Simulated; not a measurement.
# In2Se3: convergence and cost

Aim, for In2Se3: test the length of the Broyden history, then see how the mixing preconditioner moves the results.

Method: DFT PBEsol, scalar-relativistic, plane waves, PAW.

1 further run of the same task is left out (it didn't finish). Runs told in other sessions of the task aren't counted.

### Step 1. The starting structure

Symmetry: P-1, No. 2, triclinic system. The conventional cell has a = 3.975 Å, b = 3.976 Å, c = 9.864 Å, α = 89.81°, β = 89.90°, γ = 60.03°. In (site symmetry 1) is surrounded by 6 Se at 2.65 to 2.96 Å. Around Se (site symmetry -1) lie 6 In at 2.96 Å. Se (site symmetry 1) is surrounded by 3 In at 2.65 Å.

Cell or atoms stand a little off a more symmetric structure (P-3m1 at a tolerance of 0.3 Å), so results at this geometry aren't those of that ideal crystal.

Structure file:

```
In Se
1.0
     3.97541    0.00000    0.00000
     1.98610    3.44403    0.00000
     0.01644    0.02833    9.86408
In Se
2 3
Cartesian
  2.0014 1.1738 7.9936
  3.9765 2.2985 1.8705
  0.0000 0.0000 0.0000
  1.9886 1.1498 3.1926
  3.9893 2.3226 6.6715
```

Source of the structure: the Materials Project (structure only). It is taken as it stands there.

### Step 2. The base input

Contents of input.yaml:

```yaml
crystal:
  lattice:
    - [3.9754087609, 0.0, 0.0]
    - [1.986098734, 3.4440312671, 0.0]
    - [0.0164400351, 0.028333768, 9.864078364]
  atoms:
    - { symbol: In, position: [0.33315194, 0.33416877, 0.8103707] }
    - { symbol: In, position: [0.66684806, 0.66583123, 0.1896293] }
    - { symbol: Se, position: [0.0, 0.0, 0.0] }
    - { symbol: Se, position: [0.3334388, 0.33118431, 0.32365472] }
    - { symbol: Se, position: [0.6665612, 0.66881569, 0.67634528] }
basis:
  ecutwfc: 420
kpoints:
  mp_grid: { grid: [10, 10, 4] }
hamiltonian:
  xc: pbesol
scf:
  occupations: { method: gaussian, width: 0.01 }
output:
  forces: true
  stress: true
  eigenvalues: true
  populations: true
  write_density: true
  write_potential: true
  elf: true
  volumetric_format: npy
```

It was run beforehand and gave: -5465.1588 eV/atom at zero smearing, pressure -1.01 GPa, largest force 0.119 eV/Å, gap on the mesh 0.19 eV, in 7 SCF cycles and 27 s.

### Step 3. Length of the Broyden history: 1

input.yaml, as its differences from that of step 2:

```diff
@@ -19,2 +19,6 @@
   occupations: { method: gaussian, width: 0.01 }
+  mixing: { ndim: 1, algorithm: broyden }
+  max_iter: 120
+  lower_state_search: "off"
+  initial_density: { chi_scale: 0, normalization: atom }
 output:
@@ -23,6 +27 @@
   eigenvalues: true
-  populations: true
-  write_density: true
-  write_potential: true
-  elf: true
-  volumetric_format: npy
```

Launch:

```sh
> dft run input.yaml --threads 1 --pin off --max-ram 2560MiB --backend cpu --events-out ev --progress --plain --runs-dir out
```

Output, shortened:

```text
Warning: RAYON_NUM_THREADS=1 ignored (pool sized by the plan → 1); use --threads N
[...]
Pseudopotentials: kind: paw
Pseudopotential: In, paw, valence charge 13, recommended cutoff 420 eV (normal), In.paw
Pseudopotential: Se, paw, valence charge 16, recommended cutoff 420 eV (normal), Se.paw
Functional definition: PBEsol
[...]
Crystal: 5 atoms, lattice volume = 135.053 Å³
Basis set: ecut = 420 eV, 2667 PW (Γ), exchange–correlation on 54×54×144 points (8 copies of the dense FFT grid, shifted against one another)
Bands: 45, of which v1, the nominal top of the filled ones, is band 37 counted from 1 (36 counted from 0)
Symmetry: 2 space group operations
Space group: P-1 (ITA 2), of the structure as read, at distance tolerance 5.1e-5 Å
k-points: 204 of 400
[...]
SCF iter   1: F=—  HF=-27326.502618 eV  |F-HF|=—  |Δ(HF+E_count)|=         —  Δρ=3.08e-2  dr2=2.28e0  ethr=3.10e-3  ⟨swp⟩=6.2  Hψ=33253  notcnv=0
[...]
SCF iter  12: F=-27325.794217 eV  HF=-27325.794217 eV  |F-HF|=2.21e-7  |Δ(HF+E_count)|=   6.27e-7  Δρ=5.39e-6  dr2=6.83e-8  ethr=1.35e-10  ⟨swp⟩=8.7  Hψ=40374  notcnv=0
[...]
SCF converged after 12 iterations
Stability not checked: this state was not tested for a lower state beside it, because the mixer in use, unlike msr1, does not test its closes by its own steps (another_mixer; see scf.mixing.algorithm and scf.lower_state_search)
Free energy (F): -27325.794217 eV
[...]
E sigma→0 (E₀):  -27325.794217 eV
Fermi energy:    7.052966 eV
[...]
--- Forces (eV/Å), atoms counted from 1 ---
  atom   1  In     0.00262484     0.00328919     0.11888825
  atom   2  In    -0.00262484    -0.00328919    -0.11888825
  atom   3  Se     0.00000000     0.00000000     0.00000000
  atom   4  Se     0.00116686     0.00145679     0.00096592
  atom   5  Se    -0.00116686    -0.00145679    -0.00096592
[...]
--- Stress (GPa, compression-positive) ---
       -1.105405       0.005826      -0.003826
        0.005826      -1.105696      -0.006079
       -0.003826      -0.006079      -0.818121
  P = ⅓ Tr σ = -1.0097 GPa (-10.097 kbar)
--- Band table (eV; the first three rows and the last of 204) ---
[...]
```

It took 27 s on 1 thread of AMD EPYC 9R45 (Zen 5), shared host; peak memory 1 GiB.

This run gives -5465.1588 eV/atom at zero smearing, pressure -1.01 GPa, largest force 0.119 eV/Å and a gap of 0.19 eV on the mesh.

### Step 4. Length of the Broyden history set to 2

input.yaml, as its differences from that of step 3:

```diff
@@ -19,3 +19,3 @@
   occupations: { method: gaussian, width: 0.01 }
-  mixing: { ndim: 1, algorithm: broyden }
+  mixing: { ndim: 2, algorithm: broyden }
   max_iter: 120
```

Launch:

```sh
> dft run input.yaml --threads 1 --pin off --max-ram 2560MiB --backend cpu --events-out ev --progress --plain --runs-dir out
```

Output, shortened:

```text
Warning: RAYON_NUM_THREADS=1 ignored (pool sized by the plan → 1); use --threads N
[...]
Pseudopotentials: kind: paw
Pseudopotential: In, paw, valence charge 13, recommended cutoff 420 eV (normal), In.paw
Pseudopotential: Se, paw, valence charge 16, recommended cutoff 420 eV (normal), Se.paw
Functional definition: PBEsol
[...]
Crystal: 5 atoms, lattice volume = 135.053 Å³
Basis set: ecut = 420 eV, 2667 PW (Γ), exchange–correlation on 54×54×144 points (8 copies of the dense FFT grid, shifted against one another)
Bands: 45, of which v1, the nominal top of the filled ones, is band 37 counted from 1 (36 counted from 0)
Symmetry: 2 space group operations
Space group: P-1 (ITA 2), of the structure as read, at distance tolerance 5.1e-5 Å
k-points: 204 of 400
[...]
SCF iter   1: F=—  HF=-27326.502618 eV  |F-HF|=—  |Δ(HF+E_count)|=         —  Δρ=3.08e-2  dr2=2.28e0  ethr=3.10e-3  ⟨swp⟩=6.2  Hψ=33253  notcnv=0
[...]
SCF converged after 12 iterations
Stability not checked: this state was not tested for a lower state beside it, because the mixer in use, unlike msr1, does not test its closes by its own steps (another_mixer; see scf.mixing.algorithm and scf.lower_state_search)
Free energy (F): -27325.794218 eV
[...]
E sigma→0 (E₀):  -27325.794218 eV
Fermi energy:    7.053079 eV
[...]
--- Forces (eV/Å), atoms counted from 1 ---
  atom   1  In     0.00262487     0.00328923     0.11889485
  atom   2  In    -0.00262487    -0.00328923    -0.11889485
  atom   3  Se     0.00000000     0.00000000     0.00000000
  atom   4  Se     0.00116687     0.00145683     0.00100879
  atom   5  Se    -0.00116687    -0.00145683    -0.00100879
[...]
--- Stress (GPa, compression-positive) ---
       -1.105436       0.005826      -0.003826
        0.005826      -1.105727      -0.006079
       -0.003826      -0.006079      -0.818311
  P = ⅓ Tr σ = -1.0098 GPa (-10.098 kbar)
--- Band table (eV; the first three rows and the last of 204) ---
[...]
```

Run time: 27 s. Hardware: 1 thread of AMD EPYC 9R45 (Zen 5), shared host; peak memory 0.97 GiB.

Result: -5465.1588 eV/atom at zero smearing, pressure -1.01 GPa, largest force 0.119 eV/Å and a gap of 0.19 eV on the mesh.

### Step 5. Length of the Broyden history: 5

input.yaml, as its differences from that of step 4:

```diff
@@ -19,3 +19,3 @@
   occupations: { method: gaussian, width: 0.01 }
-  mixing: { ndim: 2, algorithm: broyden }
+  mixing: { ndim: 5, algorithm: broyden }
   max_iter: 120
```

Launch:

```sh
> dft run input.yaml --threads 1 --pin off --max-ram 2560MiB --backend cpu --events-out ev --progress --plain --runs-dir out
```

Output, shortened:

```text
Warning: RAYON_NUM_THREADS=1 ignored (pool sized by the plan → 1); use --threads N
[...]
Pseudopotentials: kind: paw
Pseudopotential: In, paw, valence charge 13, recommended cutoff 420 eV (normal), In.paw
Pseudopotential: Se, paw, valence charge 16, recommended cutoff 420 eV (normal), Se.paw
Functional definition: PBEsol
[...]
Crystal: 5 atoms, lattice volume = 135.053 Å³
Basis set: ecut = 420 eV, 2667 PW (Γ), exchange–correlation on 54×54×144 points (8 copies of the dense FFT grid, shifted against one another)
Bands: 45, of which v1, the nominal top of the filled ones, is band 37 counted from 1 (36 counted from 0)
Symmetry: 2 space group operations
Space group: P-1 (ITA 2), of the structure as read, at distance tolerance 5.1e-5 Å
k-points: 204 of 400
[...]
SCF iter   1: F=—  HF=-27326.502618 eV  |F-HF|=—  |Δ(HF+E_count)|=         —  Δρ=3.08e-2  dr2=2.28e0  ethr=3.10e-3  ⟨swp⟩=6.2  Hψ=33253  notcnv=0
[...]
SCF converged after 11 iterations
Stability not checked: this state was not tested for a lower state beside it, because the mixer in use, unlike msr1, does not test its closes by its own steps (another_mixer; see scf.mixing.algorithm and scf.lower_state_search)
Free energy (F): -27325.794218 eV
[...]
E sigma→0 (E₀):  -27325.794218 eV
Fermi energy:    7.053026 eV
[...]
--- Forces (eV/Å), atoms counted from 1 ---
  atom   1  In     0.00262484     0.00328921     0.11890029
  atom   2  In    -0.00262484    -0.00328921    -0.11890029
  atom   3  Se     0.00000000     0.00000000     0.00000000
  atom   4  Se     0.00116688     0.00145684     0.00101750
  atom   5  Se    -0.00116688    -0.00145684    -0.00101750
[...]
--- Stress (GPa, compression-positive) ---
       -1.105415       0.005826      -0.003826
        0.005826      -1.105706      -0.006079
       -0.003826      -0.006079      -0.818255
  P = ⅓ Tr σ = -1.0098 GPa (-10.098 kbar)
--- Band table (eV; the first three rows and the last of 204) ---
[...]
```

It took 29 s on 1 thread of AMD EPYC 9R45 (Zen 5), shared host; peak memory 1 GiB.

Result: -5465.1588 eV/atom at zero smearing, pressure -1.01 GPa, largest force 0.119 eV/Å and a gap of 0.19 eV on the mesh.

### Step 6. Length of the Broyden history: 8

input.yaml, as its differences from that of step 5:

```diff
@@ -19,3 +19,3 @@
   occupations: { method: gaussian, width: 0.01 }
-  mixing: { ndim: 5, algorithm: broyden }
+  mixing: { ndim: 8, algorithm: broyden }
   max_iter: 120
```

Launch:

```sh
> dft run input.yaml --threads 1 --pin off --max-ram 2560MiB --backend cpu --events-out ev --progress --plain --runs-dir out
```

Output, shortened:

```text
Warning: RAYON_NUM_THREADS=1 ignored (pool sized by the plan → 1); use --threads N
[...]
Pseudopotentials: kind: paw
Pseudopotential: In, paw, valence charge 13, recommended cutoff 420 eV (normal), In.paw
Pseudopotential: Se, paw, valence charge 16, recommended cutoff 420 eV (normal), Se.paw
Functional definition: PBEsol
[...]
Crystal: 5 atoms, lattice volume = 135.053 Å³
Basis set: ecut = 420 eV, 2667 PW (Γ), exchange–correlation on 54×54×144 points (8 copies of the dense FFT grid, shifted against one another)
Bands: 45, of which v1, the nominal top of the filled ones, is band 37 counted from 1 (36 counted from 0)
Symmetry: 2 space group operations
Space group: P-1 (ITA 2), of the structure as read, at distance tolerance 5.1e-5 Å
k-points: 204 of 400
[...]
SCF iter   1: F=—  HF=-27326.502618 eV  |F-HF|=—  |Δ(HF+E_count)|=         —  Δρ=3.08e-2  dr2=2.28e0  ethr=3.10e-3  ⟨swp⟩=6.2  Hψ=33253  notcnv=0
[...]
SCF converged after 11 iterations
Stability not checked: this state was not tested for a lower state beside it, because the mixer in use, unlike msr1, does not test its closes by its own steps (another_mixer; see scf.mixing.algorithm and scf.lower_state_search)
Free energy (F): -27325.794218 eV
[...]
E sigma→0 (E₀):  -27325.794218 eV
Fermi energy:    7.053033 eV
[...]
--- Forces (eV/Å), atoms counted from 1 ---
  atom   1  In     0.00262488     0.00328925     0.11891323
  atom   2  In    -0.00262488    -0.00328925    -0.11891323
  atom   3  Se     0.00000000     0.00000000     0.00000000
  atom   4  Se     0.00116689     0.00145684     0.00102729
  atom   5  Se    -0.00116689    -0.00145684    -0.00102729
[...]
--- Stress (GPa, compression-positive) ---
       -1.105419       0.005826      -0.003826
        0.005826      -1.105710      -0.006079
       -0.003826      -0.006079      -0.818270
  P = ⅓ Tr σ = -1.0098 GPa (-10.098 kbar)
--- Band table (eV; the first three rows and the last of 204) ---
[...]
```

Run time: 28 s. Hardware: 1 thread of AMD EPYC 9R45 (Zen 5), shared host; peak memory 1 GiB.

Read-out: -5465.1588 eV/atom at zero smearing, pressure -1.01 GPa, largest force 0.119 eV/Å and a gap of 0.19 eV on the mesh.

(Continued in part 2 of 2.)
